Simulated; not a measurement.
# CH2F2 on Ru (001), part 2 of 3

Aim: for Ru, adsorb CH2F2 from several starts and take the binding apart.

DFT PBE, scalar-relativistic, plane waves, PAW. The steps go on from the part before.

## Step 3: CH2F2, flat, over a bridge (Ru-Ru) site

input.yaml

```yaml
crystal:
  lattice:
    - [5.4400501815, 0.0, 0.0]
    - [-2.7200250907, 4.711221655, 0.0]
    - [0.0, 0.0, 26.2568542447]
  atoms:
    - { symbol: Ru, position: [0.3333333333, 0.1666666667, 0.3046823479] }
    - { symbol: Ru, position: [0.3333333333, 0.6666666667, 0.3046823479] }
    - { symbol: Ru, position: [0.8333333333, 0.1666666667, 0.3046823479] }
    - { symbol: Ru, position: [0.8333333333, 0.6666666667, 0.3046823479] }
    - { symbol: Ru, position: [0.1666666667, 0.3333333333, 0.3865042115] }
    - { symbol: Ru, position: [0.1666666667, 0.8333333333, 0.3865042115] }
    - { symbol: Ru, position: [0.6666666667, 0.3333333333, 0.3865042115] }
    - { symbol: Ru, position: [0.6666666667, 0.8333333333, 0.3865042115] }
    - { symbol: Ru, position: [0.3333333333, 0.1666666667, 0.468721197] }
    - { symbol: Ru, position: [0.3333333333, 0.6666666667, 0.468721197] }
    - { symbol: Ru, position: [0.8333333333, 0.1666666667, 0.468721197] }
    - { symbol: Ru, position: [0.8333333333, 0.6666666667, 0.468721197] }
    - { symbol: Ru, position: [0.1666666667, 0.3333333333, 0.5473247798] }
    - { symbol: Ru, position: [0.1666666667, 0.8333333333, 0.5473247798] }
    - { symbol: Ru, position: [0.6666666667, 0.3333333333, 0.5473247798] }
    - { symbol: Ru, position: [0.6666666667, 0.8333333333, 0.5473247798] }
    - { symbol: F, position: [0.1252457703, 0.9093888029, 0.6511376727] }
    - { symbol: C, position: [0.3916992914, 0.936590759, 0.6511376727] }
    - { symbol: F, position: [0.5959472179, 1.2209176727, 0.6511376727] }
    - { symbol: H, position: [0.4166666667, 0.8333333333, 0.6166400139] }
    - { symbol: H, position: [0.4166666667, 0.8333333333, 0.6856391401] }
basis:
  ecutwfc: 420
kpoints:
  mp_grid: { grid: [4, 4, 1] }
hamiltonian:
  xc: pbe
scf:
  occupations: { method: gaussian, width: 0.1 }
output:
  forces: true
  eigenvalues: true
relax:
  adjacent_minimum: "off"
  f_tol: 0.04
  max_steps: 100
  constraints: [{ sites: [0, 1, 2, 3, 4, 5, 6, 7] }]
efield:
  axis: 3
  dipole_correction: true
  ramp_width: 0.04
```

Run with:

```console
$ dft run input.yaml --threads 4 --pin off --max-ram 10240MiB --backend cpu --events-out ev --progress --plain --runs-dir out
```

Standard output:

```text
Warning: RAYON_NUM_THREADS=4 ignored (pool sized by the plan → 4); use --threads N
[... 11 set-up lines as earlier in the session ...]
Crystal: 21 atoms, lattice volume = 672.944 Å³
Basis set: ecut = 420 eV, 13101 PW (Γ), exchange–correlation on 80×80×360 points (8 copies of the dense FFT grid, shifted against one another)
Bands: 166, of which v1, the nominal top of the filled ones, is band 138 counted from 1 (137 counted from 0)
[... 2 set-up lines as earlier in the session ...]
k-points: 10 of 16 (time reversal used)
[... 12 set-up lines as earlier in the session ...]
SCF iter   1: F=—  HF=-95948.825955 eV  |F-HF|=—  |Δ(HF+E_count)|=         —  Δρ=1.24e-2  dr2=5.47e0  ethr=1.77e-3  p=0.178 e·Å  D=4.79e-2 V/Å  ΔV_dip=-1.26 eV  dr2_dipole=3.02e-1  V_vac-E_F(+/−)=3.52/4.78 eV  ⟨swp⟩=7.3  Hψ=6932  notcnv=0  defer=1
efield: sawtooth ramp at fractional position 0.9752 (placed from the atoms, in the widest stretch of the axis that holds none; the zero of the levels goes with the place), width 0.0400; the density the first Hamiltonian is built on has a dipole p = 0.178 e·Å; the dipole correction subtracts the counter field D = 4.79e-2 V/Å, which shifts the + side's vacuum level by -1.26 eV against the − side's; the planar-averaged density in the ramp window peaks in size at 6.6e-6 e/Å³
preconditioner: auto → LDOS  [metal: Δε(μ)=0.008 eV  Ē_g=5.086 eV  σ=0.100 eV  W_gap=0.04  n_scr=138 (ndim 8)  ℏωp=17.2 eV  f_vac=0.570  D(μ)=25.36/eV (n_scr^D=200)  β→1.0]
SCF iter   2: F=—  HF=-95948.682936 eV  |F-HF|=—  |Δ(HF+E_count)|=   1.43e-1  Δρ=5.78e-3  dr2=1.85e-1  ethr=1.77e-3  p=0.202 e·Å  D=5.43e-2 V/Å  ΔV_dip=-1.42 eV  dr2_dipole=9.31e-3  V_vac-E_F(+/−)=3.45/4.87 eV  ⟨swp⟩=2.0  Hψ=1929  notcnv=0  defer=65
SCF iter   3: F=—  HF=-95948.666728 eV  |F-HF|=—  |Δ(HF+E_count)|=   1.62e-2  Δρ=3.45e-3  dr2=1.05e-1  ethr=6.69e-5  p=0.193 e·Å  D=5.19e-2 V/Å  ΔV_dip=-1.36 eV  dr2_dipole=4.32e-3  V_vac-E_F(+/−)=3.60/4.96 eV  ⟨swp⟩=3.1  Hψ=4061  notcnv=0  defer=64
SCF iter   4: F=—  HF=-95948.650092 eV  |F-HF|=—  |Δ(HF+E_count)|=   1.66e-2  Δρ=5.78e-4  dr2=5.94e-3  ethr=3.81e-5  p=0.193 e·Å  D=5.19e-2 V/Å  ΔV_dip=-1.36 eV  dr2_dipole=6.42e-4  V_vac-E_F(+/−)=3.60/4.96 eV  ⟨swp⟩=2.1  Hψ=2198  notcnv=0  defer=64
SCF iter   5: F=—  HF=-95948.650337 eV  |F-HF|=—  |Δ(HF+E_count)|=   2.44e-4  Δρ=2.09e-4  dr2=9.28e-4  ethr=2.15e-6  p=0.192 e·Å  D=5.17e-2 V/Å  ΔV_dip=-1.36 eV  dr2_dipole=6.39e-5  V_vac-E_F(+/−)=3.61/4.96 eV  ⟨swp⟩=2.0  Hψ=2327  notcnv=0  defer=55
SCF iter   6: F=—  HF=-95948.650342 eV  |F-HF|=—  |Δ(HF+E_count)|=   5.18e-6  Δρ=7.86e-5  dr2=1.13e-4  ethr=3.36e-7  p=0.191 e·Å  D=5.13e-2 V/Å  ΔV_dip=-1.35 eV  dr2_dipole=4.85e-6  V_vac-E_F(+/−)=3.62/4.97 eV  ⟨swp⟩=2.5  Hψ=2334  notcnv=0  defer=56
SCF iter   7: F=-95948.650360 eV  HF=-95948.650370 eV  |F-HF|=1.04e-5  |Δ(HF+E_count)|=   2.85e-5  Δρ=3.61e-5  dr2=2.52e-5  ethr=1.45e-8  p=0.189 e·Å  D=5.09e-2 V/Å  ΔV_dip=-1.34 eV  dr2_dipole=5.73e-7  V_vac-E_F(+/−)=3.64/4.97 eV  ⟨swp⟩=12.4  Hψ=8288  notcnv=0
SCF 1 converged in 7 iterations: F = -95948.650360 eV  dr2 = 2.52e-5
relax step   1: F+E_penalty+E_count = -95948.65035986 eV  Δ(F+E_penalty+E_count) = +0.000e0 eV  max|allowed force component| = 1.330e0 eV/Å  Δτ_max = 0.0000 Å  (7 SCF iters, dr2 threshold 4.00e-5 eV, accepted)
[... from here on, the SCF cycles and remarks between the steps are left out ...]
relax step   2: F+E_penalty+E_count = -95948.91907835 eV  Δ(F+E_penalty+E_count) = -2.687e-1 eV  max|allowed force component| = 2.501e-1 eV/Å  Δτ_max = 0.1949 Å  (6 SCF iters, dr2 threshold 1.00e-4 eV, accepted)
relax step   3: F+E_penalty+E_count = -95949.06042063 eV  Δ(F+E_penalty+E_count) = -1.413e-1 eV  max|allowed force component| = 2.608e-1 eV/Å  Δτ_max = 0.1949 Å  (9 SCF iters, dr2 threshold 3.91e-6 eV, accepted)
relax step   4: F+E_penalty+E_count = -95949.15102076 eV  Δ(F+E_penalty+E_count) = -9.060e-2 eV  max|allowed force component| = 1.709e-1 eV/Å  Δτ_max = 0.1945 Å  (9 SCF iters, dr2 threshold 4.25e-6 eV, accepted)
relax step   5: F+E_penalty+E_count = -95949.20603683 eV  Δ(F+E_penalty+E_count) = -5.502e-2 eV  max|allowed force component| = 6.058e-2 eV/Å  Δτ_max = 0.1936 Å  (7 SCF iters, dr2 threshold 1.25e-5 eV, accepted)
relax step   6: F+E_penalty+E_count = -95949.23870461 eV  Δ(F+E_penalty+E_count) = -3.267e-2 eV  max|allowed force component| = 1.323e-1 eV/Å  Δτ_max = 0.1947 Å  (9 SCF iters, accepted)
relax step   7: F+E_penalty+E_count = -95949.25685314 eV  Δ(F+E_penalty+E_count) = -1.815e-2 eV  max|allowed force component| = 7.280e-2 eV/Å  Δτ_max = 0.2000 Å  (9 SCF iters, dr2 threshold 2.20e-6 eV, accepted)
relax step   8: F+E_penalty+E_count = -95949.26639082 eV  Δ(F+E_penalty+E_count) = -9.538e-3 eV  max|allowed force component| = 6.180e-2 eV/Å  Δτ_max = 0.1962 Å  (7 SCF iters, dr2 threshold 1.60e-6 eV, accepted)
relax step   9: F+E_penalty+E_count = -95949.27071551 eV  Δ(F+E_penalty+E_count) = -4.325e-3 eV  max|allowed force component| = 1.063e-1 eV/Å  Δτ_max = 0.1976 Å  (9 SCF iters, accepted)
relax step  10: F+E_penalty+E_count = -95949.27355750 eV  Δ(F+E_penalty+E_count) = -2.842e-3 eV  max|allowed force component| = 1.724e-1 eV/Å  Δτ_max = 0.1946 Å  (9 SCF iters, dr2 threshold 8.14e-6 eV, accepted)
relax step  11: F+E_penalty+E_count = -95949.27505828 eV  Δ(F+E_penalty+E_count) = -1.501e-3 eV  max|allowed force component| = 1.765e-1 eV/Å  Δτ_max = 0.0986 Å  (5 SCF iters, dr2 threshold 2.97e-5 eV, accepted)
relax step  12: F+E_penalty+E_count = -95949.27639998 eV  Δ(F+E_penalty+E_count) = -1.342e-3 eV  max|allowed force component| = 1.785e-1 eV/Å  Δτ_max = 0.0901 Å  (5 SCF iters, dr2 threshold 3.12e-5 eV, accepted)
relax step  13: F+E_penalty+E_count = -95949.27759673 eV  Δ(F+E_penalty+E_count) = -1.197e-3 eV  max|allowed force component| = 1.683e-1 eV/Å  Δτ_max = 0.0679 Å  (5 SCF iters, dr2 threshold 3.19e-5 eV, accepted)
relax step  14: F+E_penalty+E_count = -95949.27856195 eV  Δ(F+E_penalty+E_count) = -9.652e-4 eV  max|allowed force component| = 1.604e-1 eV/Å  Δτ_max = 0.0718 Å  (6 SCF iters, dr2 threshold 2.52e-5 eV, accepted)
relax step  15: F+E_penalty+E_count = -95949.27943577 eV  Δ(F+E_penalty+E_count) = -8.738e-4 eV  max|allowed force component| = 1.234e-1 eV/Å  Δτ_max = 0.0601 Å  (5 SCF iters, dr2 threshold 2.29e-5 eV, accepted)
relax step  16: F+E_penalty+E_count = -95949.28027934 eV  Δ(F+E_penalty+E_count) = -8.436e-4 eV  max|allowed force component| = 1.299e-1 eV/Å  Δτ_max = 0.1319 Å  (7 SCF iters, dr2 threshold 9.02e-6 eV, accepted)
relax step  17: F+E_penalty+E_count = -95949.28086305 eV  Δ(F+E_penalty+E_count) = -5.837e-4 eV  max|allowed force component| = 5.792e-2 eV/Å  Δτ_max = 0.0295 Å  (5 SCF iters, dr2 threshold 9.98e-6 eV, accepted)
relax step  18: F+E_penalty+E_count = -95949.28137822 eV  Δ(F+E_penalty+E_count) = -5.152e-4 eV  max|allowed force component| = 8.318e-3 eV/Å  Δτ_max = 0.0733 Å  (8 SCF iters, accepted)
relax step  19: F+E_penalty+E_count = -95949.28176753 eV  Δ(F+E_penalty+E_count) = -3.893e-4 eV  max|allowed force component| = 9.395e-3 eV/Å  Δτ_max = 0.1069 Å  (8 SCF iters, accepted)
relax step  20: F+E_penalty+E_count = -95949.28191334 eV  Δ(F+E_penalty+E_count) = -1.458e-4 eV  max|allowed force component| = 6.118e-2 eV/Å  Δτ_max = 0.1959 Å  (8 SCF iters, accepted)
relax step  21: F+E_penalty+E_count = -95949.28214820 eV  Δ(F+E_penalty+E_count) = -2.349e-4 eV  max|allowed force component| = 2.821e-2 eV/Å  Δτ_max = 0.0524 Å  (6 SCF iters, dr2 threshold 3.74e-6 eV, accepted)
relax step  22: F+E_penalty+E_count = -95949.28214840 eV  Δ(F+E_penalty+E_count) = -1.986e-7 eV  max|allowed force component| = 2.825e-2 eV/Å  Δτ_max = 0.0000 Å  (3 SCF iters, accepted)
relax step  23: F+E_penalty+E_count = -95949.28235553 eV  Δ(F+E_penalty+E_count) = -2.071e-4 eV  max|allowed force component| = 1.076e-2 eV/Å  Δτ_max = 0.0417 Å  (7 SCF iters, accepted)
SCF converged after 7 iterations
Free energy (F): -95949.282356 eV
Harris-Foulkes:  -95949.282356 eV  (|F-HF|=1.47e-8)
Internal energy: -95949.128570 eV  (E = F + TS)
E sigma→0 (E₀):  -95949.205463 eV
Entropy (-TS):   -0.153786 eV (-7.323 meV/atom)
Fermi energy:    4.758983 eV
Dipole field:    D = -0.000985 V/Å  (p = -0.003664 e·Å, saw-weighted, corrected)
Work function:   Φ+ = 5.0068 eV   Φ− = 4.9810 eV
Levels:          The Fermi level and band energies are counted from a zero that moves with the ramp; work functions are not
--- Per-component energies (eV) ---
  E_band       = -5724.480374
  E_kinetic    = 8735.924415
  E_local      = -472210.946324  (includes V_loc(G=0)·N_el)
  E_nonlocal   = 5674.135050
  E_hartree    = 229929.622557
  E_xc         = -3257.400841
  E_vxc        = -4091.390547  (∫ρ·V_xc dr)
  E_paw        = -55875.480147  (= ΣΔE_a)
  E_vpaw       = -3691.151870  (= ΣTr[D̂ρ^β])
  E_aug_tail   = -0.001644  (compensation charges beyond the density's cutoff)
  E_efield     = 0.000002  (sawtooth field / dipole correction)
  E_vefield    = -0.340060  (∫n·V_field dr)
  E_ewald      = 191055.018363
  E_smearing   = -0.153786  (= −TS)
  E_closure    = -0.000000  (closes the sum)
  Σ components = -95949.282356   (vs F -95949.282356, Δ=0.00e0)
--- Forces (eV/Å), atoms counted from 1 ---
  atom   1  Ru    -0.00309678    -0.00283628     0.72048996
  atom   2  Ru    -0.00042769     0.00105704     0.72315259
  atom   3  Ru     0.00322404    -0.00230559     0.72124114
  atom   4  Ru     0.00036459     0.00445148     0.71952255
  atom   5  Ru    -0.00117820    -0.00809753    -0.72146339
  atom   6  Ru    -0.00360609     0.00298812    -0.72788537
  atom   7  Ru     0.00090486    -0.00413342    -0.70677399
  atom   8  Ru     0.00338294     0.00454429    -0.72467350
  atom   9  Ru    -0.00006561    -0.00003278     0.00099656
  atom  10  Ru    -0.00020175     0.00004824     0.00027788
  atom  11  Ru    -0.00036837    -0.00003669     0.00028877
  atom  12  Ru    -0.00022774    -0.00015393    -0.00158513
  atom  13  Ru     0.00075234    -0.00045346    -0.00073281
  atom  14  Ru     0.00209652     0.00215744    -0.00014062
  atom  15  Ru    -0.00053936    -0.00251365    -0.00059106
  atom  16  Ru    -0.00199017     0.00120697    -0.00033211
  atom  17  F      0.00032792     0.00841786    -0.00538035
  atom  18  C      0.00207879    -0.00954321    -0.00248861
  atom  19  F     -0.00652666     0.00551148     0.00259680
  atom  20  H      0.00964658     0.00551260     0.01076229
  atom  21  H     -0.00452036    -0.00592034    -0.00730181
  max |Σ_I F_I| component: 1.31e-4 eV/Å
--- Band table (eV; the first three rows and the last of 10) ---
  k-point 0: bands = ["-68.4804", "-68.3572", "-68.3557", "-68.3549", "-68.3534", "-68.2707", "-68.2696", "-68.2673", "-67.9655", "-67.8932", "-67.8790", "-67.8736", "-67.8708", "-67.7995", "-67.7989", "-67.7987", "-38.8470", "-38.8465", "-38.8458", "-38.8182", "-38.7578", "-38.7569", "-38.7565", "-38.4835", "-38.4823", "-38.4814", "-38.3830", "-38.3650", "-38.3644", "-38.3628", "-38.2577", "-38.2573", "-38.2570", "-38.1185", "-38.1180", "-38.1168", "-38.1018", "-38.1008", "-38.1001", "-38.0614", "-38.0614", "-38.0191", "-38.0184", "-38.0169", "-37.9455", "-37.9454", "-37.8744", "-37.8646", "-37.8585", "-37.8545", "-37.7864", "-37.7854", "-37.7849", "-37.7441", "-37.6998", "-37.6987", "-37.6970", "-37.6306", "-37.6303", "-37.6302", "-37.5420", "-37.5419", "-37.4701", "-37.4701", "-21.7822", "-20.3698", "-7.8563", "-3.7757", "-3.6845", "-3.6561", "-2.7136", "-1.5137", "-1.2649", "-1.2645", "-1.2637", "-1.1769", "-1.1754", "-1.1747", "-1.1154", "-1.0038", "-1.0024", "-1.0017", "-0.7609", "-0.4011", "-0.3233", "-0.2096", "-0.2088", "-0.2076", "0.0633", "0.2119", "0.2121", "0.2127", "0.3129", "0.3132", "0.3134", "1.0227", "1.0236", "1.0240", "1.4464", "1.9188", "1.9188", "2.0371", "2.0385", "2.0390", "2.1096", "2.1097", "2.1903", "2.2067", "2.2072", "2.2075", "2.3059", "2.6770", "2.6771", "2.8377", "2.8378", "3.0153", "3.2422", "3.2441", "3.2451", "3.3956", "3.3960", "3.3964", "3.7405", "3.7411", "3.7432", "3.9179", "3.9179", "4.8547", "4.8903", "4.8909", "4.8973", "4.8988", "4.9007", "4.9099", "4.9111", "4.9130", "5.7112", "5.7117", "5.7760", "5.7786", "5.7824", "5.9032", "5.9032", "5.9293", "6.1005", "6.1012", "6.1019", "6.1101", "6.1106", "6.1115", "6.3073", "6.3083", "6.3089", "6.7055", "6.7066", "6.7085", "6.7716", "6.7718", "6.7721", "7.1342", "7.1374", "7.1401", "7.9443", "7.9484", "7.9514", "8.8617"]
[... 3 lines left out ...]
--- Relaxed structure (23 steps of the walk, 23 accepted, 0 SCFs on fresh bases) ---
  F+E_penalty+E_count = -95949.28235553 eV   max|allowed force component| = 1.076e-2 eV/Å
  atoms:
    - { symbol: Ru, position: [0.3333333332999999, 0.1666666667, 0.3046823479] }
    - { symbol: Ru, position: [0.3333333333, 0.6666666666999999, 0.3046823479] }
    - { symbol: Ru, position: [0.8333333333, 0.1666666667, 0.3046823479] }
    - { symbol: Ru, position: [0.8333333333, 0.6666666666999999, 0.3046823479] }
    - { symbol: Ru, position: [0.16666666669999997, 0.3333333332999999, 0.3865042115] }
    - { symbol: Ru, position: [0.1666666667, 0.8333333333, 0.3865042115] }
    - { symbol: Ru, position: [0.6666666666999999, 0.3333333332999999, 0.3865042115] }
    - { symbol: Ru, position: [0.6666666666999999, 0.8333333333, 0.3865042115] }
    - { symbol: Ru, position: [0.333196714879997, 0.16651139899809392, 0.46872439230451135] }
    - { symbol: Ru, position: [0.3332993722313545, 0.6666739552660971, 0.46861907334571956] }
    - { symbol: Ru, position: [0.8333147764858095, 0.16656945944533708, 0.46875521986783886] }
    - { symbol: Ru, position: [0.8333471821118812, 0.6666714106335079, 0.46867555735888006] }
    - { symbol: Ru, position: [0.16672766299360559, 0.33355271706848194, 0.5473586101680452] }
    - { symbol: Ru, position: [0.16646262536209383, 0.8329496201718701, 0.5472999028488431] }
    - { symbol: Ru, position: [0.6666395885485571, 0.33332219118929635, 0.5474911841170025] }
    - { symbol: Ru, position: [0.666489216298596, 0.833037728286174, 0.5473197148967679] }
    - { symbol: F, position: [0.2725407276948828, 1.0748281032922944, 0.7399799448176194] }
    - { symbol: C, position: [0.4629281431621101, 1.0374758106508744, 0.7115145101398516] }
    - { symbol: F, position: [0.6401177426911471, 1.2889585689653336, 0.6870972056921246] }
    - { symbol: H, position: [0.3454476897781268, 0.8735483360236315, 0.6825669580735085] }
    - { symbol: H, position: [0.5913101874635369, 0.9871345071202269, 0.7371964127967933] }
```

Run time: 13 min. Hardware: 4 threads of Arm Neoverse V2, shared host; peak memory 2.7 GiB.

Step by step:

```
step  E - E(step 1) (eV/cell)  largest force component (eV/Å)
   1                   0.0000                          1.3298
   2                  -0.2687                          0.2501
   3                  -0.4101                          0.2608
   4                  -0.5007                          0.1709
   5                  -0.5557                          0.0606
   6                  -0.5883                          0.1323
   7                  -0.6065                          0.0728
   8                  -0.6160                          0.0618
   9                  -0.6204                          0.1063
  10                  -0.6232                          0.1724
  11                  -0.6247                          0.1765
  12                  -0.6260                          0.1785
  13                  -0.6272                          0.1683
  14                  -0.6282                          0.1604
  15                  -0.6291                          0.1234
  16                  -0.6299                          0.1299
  17                  -0.6305                          0.0579
  18                  -0.6310                          0.0083
  19                  -0.6314                          0.0094
  20                  -0.6316                          0.0612
  21                  -0.6318                          0.0282
  22                  -0.6318                          0.0283
  23                  -0.6320                          0.0108
```

Step 1 is the start.

This gives work function 5.01 eV (top face), 4.98 eV (bottom face).

## Step 4: The lowest end once more, with its density

input.yaml

```yaml
crystal:
  lattice:
    - [5.4400501815, 0.0, 0.0]
    - [-2.7200250907, 4.711221655, 0.0]
    - [0.0, 0.0, 26.2568542447]
  atoms:
    - { symbol: Ru, position: [0.3333333333, 0.1666666667, 0.3046823479] }
    - { symbol: Ru, position: [0.3333333333, 0.6666666667, 0.3046823479] }
    - { symbol: Ru, position: [0.8333333333, 0.1666666667, 0.3046823479] }
    - { symbol: Ru, position: [0.8333333333, 0.6666666667, 0.3046823479] }
    - { symbol: Ru, position: [0.1666666667, 0.3333333333, 0.3865042115] }
    - { symbol: Ru, position: [0.1666666667, 0.8333333333, 0.3865042115] }
    - { symbol: Ru, position: [0.6666666667, 0.3333333333, 0.3865042115] }
    - { symbol: Ru, position: [0.6666666667, 0.8333333333, 0.3865042115] }
    - { symbol: Ru, position: [0.3331967149, 0.166511399, 0.4687243923] }
    - { symbol: Ru, position: [0.3332993722, 0.6666739553, 0.4686190733] }
    - { symbol: Ru, position: [0.8333147765, 0.1665694594, 0.4687552199] }
    - { symbol: Ru, position: [0.8333471821, 0.6666714106, 0.4686755574] }
    - { symbol: Ru, position: [0.166727663, 0.3335527171, 0.5473586102] }
    - { symbol: Ru, position: [0.1664626254, 0.8329496202, 0.5472999028] }
    - { symbol: Ru, position: [0.6666395885, 0.3333221912, 0.5474911841] }
    - { symbol: Ru, position: [0.6664892163, 0.8330377283, 0.5473197149] }
    - { symbol: F, position: [0.2725407277, 1.0748281033, 0.7399799448] }
    - { symbol: C, position: [0.4629281432, 1.0374758107, 0.7115145101] }
    - { symbol: F, position: [0.6401177427, 1.288958569, 0.6870972057] }
    - { symbol: H, position: [0.3454476898, 0.873548336, 0.6825669581] }
    - { symbol: H, position: [0.5913101875, 0.9871345071, 0.7371964128] }
basis:
  ecutwfc: 420
kpoints:
  mp_grid: { grid: [4, 4, 1] }
hamiltonian:
  xc: pbe
scf:
  occupations: { method: gaussian, width: 0.1 }
output:
  forces: true
  eigenvalues: true
  write_density: true
  volumetric_format: npy
efield:
  axis: 3
  dipole_correction: true
  ramp_width: 0.04
```

Run with:

```console
$ dft run input.yaml --threads 4 --pin off --max-ram 10240MiB --backend cpu --events-out ev --progress --plain --runs-dir out
```

Standard output, cut to the lines that bear on the results:

```text
[...]
SCF converged after 11 iterations
Free energy (F): -95949.282356 eV
[...]
E sigma→0 (E₀):  -95949.205462 eV
Entropy (-TS):   -0.153787 eV (-7.323 meV/atom)
Fermi energy:    4.758358 eV
Dipole field:    D = -0.000876 V/Å  (p = -0.003256 e·Å, saw-weighted, corrected)
Work function:   Φ+ = 5.0056 eV   Φ− = 4.9826 eV
[...]
  atom   2  Ru    -0.00042730     0.00105815     0.72315024
  atom   3  Ru     0.00322364    -0.00230656     0.72122737
  atom   4  Ru     0.00036429     0.00445197     0.71951215
  atom   5  Ru    -0.00117894    -0.00810052    -0.72146395
  atom   6  Ru    -0.00360804     0.00298967    -0.72788465
  atom   7  Ru     0.00090547    -0.00413424    -0.70677802
  atom   8  Ru     0.00338486     0.00454658    -0.72467291
[...]
--- Band table (eV; the first three rows and the last of 10) ---
[...]
```

It took 33 s on 4 threads of Arm Neoverse V2, shared host; peak memory 2.5 GiB.

This gives work function 5.01 eV (top face), 4.98 eV (bottom face).

Density in a lattice plane of the grid's cell (edges 5.44 and 26.26 Å, at 0.333 of the third edge), which holds Ru and H. It is the smooth density of the valence electrons, not physical close to the nuclei.

Ten even steps from '0' (0.00 e/Å³) to '9' (9.76 e/Å³):
```
000000
000000
000000
000000
130000
000000
000000
000000
101101
010010
060060
000000
000000
191191
000000
000000
000000
000000
000000
000000
```
Columns run along the first of these edges and rows up along the second, over one cell in 6 and 20 even steps from the bottom left corner. Atoms in the plane (fractional): Ru at (0.17, 0.30), Ru at (0.67, 0.30), Ru at (0.17, 0.47), Ru at (0.67, 0.47), H at (0.87, 0.68).

(Part 2 of 3 ends here.)
